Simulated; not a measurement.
# Bi2Te2Pb2S3: guest atoms put in, part 3 of 4

Aim: for Bi2Te2Pb2S3, relax the crystal and test it as a host for H.

DFT PBE+D3(BJ), scalar-relativistic, plane waves, PAW. Earlier steps stand in the parts before.

## 5. A first look at the start

A COD entry behind a cell of this session may itself be a prediction, so a difference from it is no test against experiment.

The input, input.yaml:

```yaml
crystal:
  lattice:
    - [4.2239300113, 0.0, 0.0]
    - [-2.1119650057, 3.6580306936, 0.0]
    - [0.0, 0.0, 16.7102892591]
  atoms:
    - { symbol: Bi, position: [1.0, 0.0, 0.1929366796] }
    - { symbol: Bi, position: [0.0, 1.0, 0.8070633204] }
    - { symbol: Te, position: [0.3333333333, 0.6666666667, 0.9149197789] }
    - { symbol: Te, position: [0.6666666667, 0.3333333333, 0.0850802211] }
    - { symbol: Pb, position: [0.3333333333, 0.6666666667, 0.6018640783] }
    - { symbol: Pb, position: [0.6666666667, 0.3333333333, 0.3981359217] }
    - { symbol: S, position: [0.3333333333, 0.6666666667, 0.2970708302] }
    - { symbol: S, position: [0.6666666667, 0.3333333333, 0.7029291698] }
    - { symbol: S, position: [0.0, 0.0, 0.5] }
    - { symbol: H, position: [0.0, 0.0, 0.0] }
basis:
  ecutwfc: 420
kpoints:
  mp_grid: { grid: [6, 6, 1] }
hamiltonian:
  xc: pbe
  dispersion: d3bj
scf:
  occupations: { method: gaussian, width: 0.1 }
output:
  forces: true
  stress: true
  eigenvalues: true
```

The run is started by

```console
dft run input.yaml --threads 2 --pin off --max-ram 5120MiB --backend cpu --events-out ev --progress --plain --runs-dir out
```

Log (excerpt; [...] marks lines left out):

```text
[...]
SCF converged after 8 iterations
Free energy (F): -65292.980836 eV
[...]
E sigma→0 (E₀):  -65292.972635 eV
Entropy (-TS):   -0.016403 eV (-1.640 meV/atom)
Fermi energy:    9.174443 eV
[...]
--- Forces (eV/Å), atoms counted from 1 ---
  atom   1  Bi    -0.00000000     0.00000000     0.00249477
  atom   2  Bi    -0.00000000    -0.00000000    -0.00249477
  atom   3  Te     0.00000000    -0.00000000     0.08513527
[...]
  atom   5  Pb    -0.00000000    -0.00000000     0.02193328
  atom   6  Pb     0.00000000     0.00000000    -0.02193328
  atom   7  S     -0.00000000     0.00000000     0.04071586
  atom   8  S      0.00000000    -0.00000000    -0.04071586
[...]
--- Stress (GPa, compression-positive) ---
       -0.537785      -0.000000       0.000000
       -0.000000      -0.537785      -0.000000
        0.000000      -0.000000      -0.244507
  P = ⅓ Tr σ = -0.4400 GPa (-4.400 kbar)
--- Band table (eV; the first three rows and the last of 7) ---
[...]
```

Run time: 7.5 s. Hardware: 2 threads of AMD EPYC 7R13 (Zen 3), shared host; peak memory 0.69 GiB.

The probe gives pressure -0.4 GPa, largest force 0.09 eV/Å, gap on this mesh none (metal). With stress or forces this large, a rough relaxation on a coarse mesh goes ahead of the careful one.

## 6. Rough relaxation on the coarse mesh

input.yaml: that of step 5 with these lines changed.

```diff
@@ -29 +29,6 @@
   eigenvalues: true
+relax:
+  adjacent_minimum: "off"
+  f_tol: 0.0325
+  max_steps: 70
+  cell: { stress_tol: 0.24 }
```

The run is started by

```console
dft run input.yaml --threads 2 --pin off --max-ram 5120MiB --backend cpu --events-out ev --progress --plain --runs-dir out
```

Log (excerpt; [...] marks lines left out):

```text
Warning: RAYON_NUM_THREADS=2 ignored (pool sized by the plan → 2); use --threads N
[...]
Pseudopotentials: kind: paw
Pseudopotential: Bi, paw, valence charge 15, recommended cutoff 420 eV (normal), Bi.paw
Pseudopotential: Te, paw, valence charge 16, recommended cutoff 420 eV (normal), Te.paw
Pseudopotential: Pb, paw, valence charge 14, recommended cutoff 420 eV (normal), Pb.paw
Pseudopotential: S, paw, valence charge 6, recommended cutoff 420 eV (normal), S.paw
[...]
relax step   3: F+E_penalty+E_count = -65292.98882004 eV  Δ(F+E_penalty+E_count) = -7.984e-3 eV  max|allowed force component| = 4.006e-2 eV/Å  Δτ_max = 0.0293 Å  P = +0.102 GPa  Ω = 255.060 Å³  energy of the carried Pulay correction = +5.763e-4 eV  (11 SCF iters, accepted)
[...]
relax step   4: F+E_penalty+E_count = -65292.98896743 eV  Δ(F+E_penalty+E_count) = -1.474e-4 eV  max|allowed force component| = 2.537e-2 eV/Å  Δτ_max = 0.0076 Å  P = -0.045 GPa  Ω = 255.422 Å³  energy of the carried Pulay correction = +5.093e-4 eV  (6 SCF iters, dr2 threshold 1.00e-7 eV, accepted)
[...]
```

## 7. The log goes on: 1 H put on empty site 1 of 1 host cells, relaxed

Output, continued:

```text
SCF iter   1: F=—  HF=-65292.988826 eV  |F-HF|=—  |Δ(HF+E_count)|=         —  Δρ=1.44e-5  dr2=9.35e-8  ethr=5.96e-7  ⟨swp⟩=3.3  Hψ=3250  notcnv=0
eigensolver tolerance schedule: the retry pair's looser diagonalisation over-reported the residual by 6947.88 of it (diagonalisation noise at an unbounded share of the residual, at the tolerance the schedule requests for it); recorded, not acted on — ethr = c·dr2/N_el stays at c = 1.0e-1
preconditioner: auto → Resta (q_TF=auto, 2.367 Å⁻¹)  ε∞=3.8  [insulator: Δε(μ)=0.196 eV  Ē_g=11.575 eV  σ=0.100 eV  W_gap=0.51  n_scr=66 (ndim 8)  ℏωp=19.3 eV  f_vac=0.001  D(μ)=3.28/eV (n_scr^D=8)  ε∞_Penn≈3.8]
SCF iter   2: F=—  HF=-65292.988474 eV  |F-HF|=—  |Δ(HF+E_count)|=   3.52e-4  Δρ=7.36e-6  dr2=2.34e-8  ethr=8.58e-11  ⟨swp⟩=3.7  Hψ=1262  notcnv=0
SCF iter   3: F=—  HF=-65292.988474 eV  |F-HF|=—  |Δ(HF+E_count)|=   5.31e-8  Δρ=1.16e-6  dr2=5.68e-9  ethr=2.14e-11  ⟨swp⟩=2.0  Hψ=847  notcnv=0
iter 4 did not close the SCF: its close was put off for the readings that it lacked (scf_convergence_deferred on its scf_iter line)
SCF iter   4: F=-65292.988474 eV  HF=-65292.988474 eV  |F-HF|=7.28e-11  |Δ(HF+E_count)|=  2.91e-11  Δρ=4.92e-7  dr2=3.02e-10  ethr=5.21e-12  ⟨swp⟩=1.6  Hψ=521  notcnv=0
iter 5 did not close the SCF: its close was put off for the readings that it lacked (scf_convergence_deferred on its scf_iter line)
SCF iter   5: F=-65292.988474 eV  HF=-65292.988474 eV  |F-HF|=2.18e-11  |Δ(HF+E_count)|=  1.75e-10  Δρ=1.22e-7  dr2=3.12e-11  ethr=1.00e-12  ⟨swp⟩=2.7  Hψ=846  notcnv=0
SCF iter   6: F=-65292.988474 eV  HF=-65292.988474 eV  |F-HF|=2.18e-11  |Δ(HF+E_count)|=  2.18e-11  Δρ=3.94e-8  dr2=4.43e-12  ethr=1.00e-12  ⟨swp⟩=3.3  Hψ=1410  notcnv=0
SCF 5 converged in 6 iterations: F = -65292.988474 eV  dr2 = 4.43e-12
relax step   5: F+E_penalty+E_count = -65292.98847430 eV  Δ(F+E_penalty+E_count) = +4.931e-4 eV  max|allowed force component| = 2.533e-2 eV/Å  Δτ_max = 0.0000 Å  P = -0.045 GPa  Ω = 255.422 Å³  stress off target by 4.62e-2 GPa  SCF on the basis re-selected at this cell (its energy is not comparable with the rows above)  (6 SCF iters)
basis re-selected at this cell: Δ(F+E_penalty+E_count) = +4.931e-4 eV, ΔP = -0.000 GPa vs the last step (what re-selecting the basis moved, of the pressure what is left beyond the Pulay correction that the steps carried, after the strain that the cell walked since its last selection, with what the two solves' SCF thresholds leave and, on support functions, any second-order correction that the steps lacked; it is no measure of the basis error at this ecutwfc). This SCF's stress stands 4.62e-2 GPa from its target on what of the cell is left free (relax.cell.stress_tol is 2.40e-1 GPa) and its largest allowed force component is 2.53e-2 eV/Å (relax.f_tol is 3.25e-2 eV/Å): within both
SCF converged after 6 iterations
Free energy (F): -65292.988474 eV
Harris-Foulkes:  -65292.988474 eV  (|F-HF|=2.18e-11)
Internal energy: -65292.972081 eV  (E = F + TS)
E sigma→0 (E₀):  -65292.980278 eV
Entropy (-TS):   -0.016393 eV (-1.639 meV/atom)
Fermi energy:    9.350527 eV
--- Per-component energies (eV) ---
  E_band       = -819.041507
  E_kinetic    = 1869.652090
  E_local      = -8608.727709  (includes V_loc(G=0)·N_el)
  E_nonlocal   = 1289.362676
  E_hartree    = 3837.613780
  E_xc         = -1294.749507
  E_vxc        = -1037.091124  (∫ρ·V_xc dr)
  E_paw        = -53257.496283  (= ΣΔE_a)
  E_vpaw       = -2007.462982  (= ΣTr[D̂ρ^β])
  E_aug_tail   = -0.002045  (compensation charges beyond the density's cutoff)
  E_ewald      = -9124.861043
  E_disp       = -3.764040  (pairwise vdW)
  E_smearing   = -0.016393  (= −TS)
  E_closure    = 0.000000  (closes the sum)
  Σ components = -65292.988474   (vs F -65292.988474, Δ=0.00e0)
--- Forces (eV/Å), atoms counted from 1 ---
  atom   1  Bi     0.00000000     0.00000000    -0.00949095
  atom   2  Bi    -0.00000000    -0.00000000     0.00949095
  atom   3  Te    -0.00000000    -0.00000000    -0.02533439
  atom   4  Te     0.00000000     0.00000000     0.02533439
  atom   5  Pb    -0.00000000     0.00000000     0.00455709
  atom   6  Pb     0.00000000    -0.00000000    -0.00455709
  atom   7  S      0.00000000     0.00000000    -0.00978165
  atom   8  S     -0.00000000    -0.00000000     0.00978165
  atom   9  S     -0.00000000    -0.00000000     0.00000000
  atom  10  H      0.00000000     0.00000000     0.00000000
  max |Σ_I F_I| component: 5.20e-18 eV/Å
--- Stress (GPa, compression-positive) ---
       -0.045066      -0.000000      -0.000000
       -0.000000      -0.045066      -0.000000
       -0.000000      -0.000000      -0.046194
  P = ⅓ Tr σ = -0.0454 GPa (-0.454 kbar)
--- Band table (eV; the first three rows and the last of 7) ---
  k-point 0: bands = ["-27.6598", "-27.6598", "-27.6557", "-27.6557", "-27.6502", "-27.6494", "-27.6486", "-27.6486", "-27.6479", "-27.6479", "-14.0282", "-14.0282", "-14.0281", "-14.0281", "-14.0262", "-14.0261", "-14.0167", "-14.0167", "-14.0167", "-14.0167", "-7.7914", "-7.7914", "-7.7800", "-7.7787", "-7.7774", "-7.7774", "-7.7647", "-7.7647", "-7.7430", "-7.7430", "-4.8035", "-4.6502", "-4.0490", "-3.1836", "-3.0238", "-0.3183", "0.2170", "1.3877", "2.4074", "5.7618", "6.7554", "6.7554", "6.7960", "6.7960", "6.9277", "7.0786", "7.0786", "7.5196", "7.8907", "7.8907", "8.1105", "8.1692", "8.1692", "8.8796", "9.0991", "10.3241", "10.4065", "10.4065", "10.4129", "10.8612", "10.8612", "11.9001", "11.9001", "11.9193", "12.7443", "13.3512"]
  k-point 1: bands = ["-27.6597", "-27.6595", "-27.6559", "-27.6552", "-27.6498", "-27.6494", "-27.6490", "-27.6489", "-27.6475", "-27.6474", "-14.0317", "-14.0317", "-14.0243", "-14.0243", "-14.0231", "-14.0230", "-14.0186", "-14.0186", "-14.0157", "-14.0157", "-7.8133", "-7.7880", "-7.7817", "-7.7801", "-7.7726", "-7.7682", "-7.7639", "-7.7639", "-7.7503", "-7.7415", "-4.5691", "-4.4158", "-3.8358", "-3.0223", "-2.8483", "-0.3518", "0.1849", "1.1801", "1.9893", "5.1199", "5.7762", "5.9933", "6.3231", "6.3952", "6.4535", "6.4861", "6.9716", "7.3042", "7.5868", "7.6063", "7.8481", "8.0369", "8.0501", "8.6700", "9.3484", "10.3260", "10.5712", "10.7960", "11.1446", "11.2355", "11.5374", "11.7403", "12.2278", "12.4622", "12.9362", "13.0044"]
  k-point 2: bands = ["-27.6593", "-27.6590", "-27.6566", "-27.6542", "-27.6501", "-27.6494", "-27.6490", "-27.6486", "-27.6470", "-27.6469", "-14.0404", "-14.0403", "-14.0246", "-14.0246", "-14.0224", "-14.0224", "-14.0134", "-14.0134", "-14.0077", "-14.0077", "-7.8645", "-7.8142", "-7.7890", "-7.7813", "-7.7689", "-7.7573", "-7.7539", "-7.7407", "-7.7404", "-7.7334", "-3.9412", "-3.8021", "-3.3150", "-2.6674", "-2.4616", "-0.7178", "-0.3807", "0.8966", "1.3685", "3.9139", "4.6918", "4.9266", "5.7235", "5.7966", "5.9391", "5.9599", "6.5412", "6.5444", "6.8591", "7.2361", "7.3246", "7.7176", "7.7193", "8.4115", "9.1700", "10.2726", "10.6648", "10.9387", "11.5012", "11.6270", "11.7431", "12.1133", "12.5394", "13.0639", "13.1383", "13.2130"]
  k-point 6: bands = ["-27.6594", "-27.6571", "-27.6571", "-27.6547", "-27.6502", "-27.6490", "-27.6490", "-27.6476", "-27.6476", "-27.6464", "-14.0356", "-14.0356", "-14.0313", "-14.0313", "-14.0129", "-14.0129", "-14.0127", "-14.0127", "-14.0124", "-14.0124", "-7.8565", "-7.8168", "-7.8168", "-7.7691", "-7.7620", "-7.7620", "-7.7572", "-7.7461", "-7.7365", "-7.7365", "-3.1289", "-3.1289", "-2.9811", "-1.8065", "-1.7841", "-1.6394", "-1.6394", "0.7872", "0.7872", "4.1285", "4.4713", "4.4713", "4.5294", "4.6243", "4.6243", "6.0071", "6.0418", "6.2315", "6.2315", "6.3596", "6.3596", "8.0739", "8.1424", "8.1424", "9.5754", "10.4908", "10.4908", "11.4486", "12.2401", "12.2401", "12.5219", "12.5753", "12.6300", "12.6300", "13.5153", "13.5153"]
--- Relaxed structure (4 steps of the walk, 3 accepted, 1 SCFs on fresh bases) ---
  F+E_penalty+E_count = -65292.98847430 eV   max|allowed force component| = 2.533e-2 eV/Å   (the final SCF, on the basis selected at the relaxed cell)
  cell:  # Å, volume = 255.4220 Å³
    - [4.200078575523509, 2.8704491817886155e-11, -1.7033867327691815e-34]
    - [-2.1000392877866134, 3.6373747442797644, -1.6850420828723394e-33]
    - [-6.738768148661966e-34, -8.086521778394361e-33, 16.71909748713664]
  atoms:
    - { symbol: Bi, position: [1.0, 4.265056617465096e-34, 0.19184526609215674] }
    - { symbol: Bi, position: [1.027998295710921e-33, 1.0, 0.8081547339078432] }
    - { symbol: Te, position: [0.3333333333333333, 0.6666666666666666, 0.9171262691619629] }
    - { symbol: Te, position: [0.6666666666666666, 0.3333333333333333, 0.08287373083803692] }
    - { symbol: Pb, position: [0.3333333333333333, 0.6666666666666666, 0.6021601567930724] }
    - { symbol: Pb, position: [0.6666666666666666, 0.3333333333333333, 0.39783984320692756] }
    - { symbol: S, position: [0.3333333333333333, 0.6666666666666666, 0.2968349380480699] }
    - { symbol: S, position: [0.6666666666666666, 0.3333333333333333, 0.7031650619519301] }
    - { symbol: S, position: [-1.2665795294767245e-35, 1.228485191451305e-35, 0.5] }
    - { symbol: H, position: [-3.093979116185272e-35, -5.264936534504316e-36, 5.190584821959681e-20] }
```

It took 38 s on 2 threads of AMD EPYC 7R13 (Zen 3), shared host; peak memory 0.72 GiB.

The steps of the relaxation:

```csv
step,energy from step 1 (eV/cell),largest force component (eV/Å),pressure (GPa),volume (Å³)
1,0.0000,0.0851,-0.44,258.20
2x,0.0052,0.2161,0.30,252.64
3,-0.0080,0.0401,0.10,255.06
4,-0.0081,0.0254,-0.05,255.42
5,-0.0076,0.0253,-0.05,255.42
```

Step 1 is the start. Step 5 repeats the geometry before on a plane-wave basis chosen anew for that cell, so the energy can jump there without any move; the table keeps such jumps. 1 step was tried and not accepted (marked x).

| input's cell | before | after | change |
| --- | --- | --- | --- |
| a (Å) | 4.224 | 4.200 | -0.6 % |
| b (Å) | 4.224 | 4.200 | -0.6 % |
| c (Å) | 16.710 | 16.719 | +0.1 % |
| volume (Å³/atom) | 25.82 | 25.54 | -1.1 % |

The largest move, 0.04 Å, apart from the change of the cell, is shared by several atoms, Te3 among them.

## 8. Full relaxation

The input, input.yaml:

```yaml
crystal:
  lattice:
    - [4.2000785755, 0.0, 0.0]
    - [-2.1000392878, 3.6373747443, 0.0]
    - [0.0, 0.0, 16.7190974871]
  atoms:
    - { symbol: Bi, position: [1.0, 0.0, 0.1918452661] }
    - { symbol: Bi, position: [0.0, 1.0, 0.8081547339] }
    - { symbol: Te, position: [0.3333333333, 0.6666666667, 0.9171262692] }
    - { symbol: Te, position: [0.6666666667, 0.3333333333, 0.0828737308] }
    - { symbol: Pb, position: [0.3333333333, 0.6666666667, 0.6021601568] }
    - { symbol: Pb, position: [0.6666666667, 0.3333333333, 0.3978398432] }
    - { symbol: S, position: [0.3333333333, 0.6666666667, 0.296834938] }
    - { symbol: S, position: [0.6666666667, 0.3333333333, 0.703165062] }
    - { symbol: S, position: [0.0, 0.0, 0.5] }
    - { symbol: H, position: [0.0, 0.0, 0.0] }
basis:
  ecutwfc: 420
kpoints:
  mp_grid: { grid: [12, 12, 2] }
hamiltonian:
  xc: pbe
  dispersion: d3bj
scf:
  occupations: { method: gaussian, width: 0.1 }
output:
  forces: true
  stress: true
  eigenvalues: true
  write_density: true
  write_potential: true
  elf: true
  volumetric_format: npy
relax:
  adjacent_minimum: "off"
  f_tol: 0.025
  max_steps: 70
  cell: { stress_tol: 0.12 }
```

The run is started by

```console
dft run input.yaml --threads 2 --pin off --max-ram 5120MiB --backend cpu --events-out ev --progress --plain --runs-dir out
```

Log (excerpt; [...] marks lines left out):

```text
Warning: RAYON_NUM_THREADS=2 ignored (pool sized by the plan → 2); use --threads N
[...]
Pseudopotentials: kind: paw
Pseudopotential: Bi, paw, valence charge 15, recommended cutoff 420 eV (normal), Bi.paw
Pseudopotential: Te, paw, valence charge 16, recommended cutoff 420 eV (normal), Te.paw
Pseudopotential: Pb, paw, valence charge 14, recommended cutoff 420 eV (normal), Pb.paw
Pseudopotential: S, paw, valence charge 6, recommended cutoff 420 eV (normal), S.paw
[...]
relax step   3: F+E_penalty+E_count = -65292.95774823 eV  Δ(F+E_penalty+E_count) = -4.874e-6 eV  max|allowed force component| = 1.904e-2 eV/Å  Δτ_max = 0.0000 Å  P = +0.007 GPa  Ω = 255.489 Å³  stress off target by 6.63e-2 GPa  SCF on the basis re-selected at this cell (its energy is not [...]
```

(Part 3 of 4 ends here.)
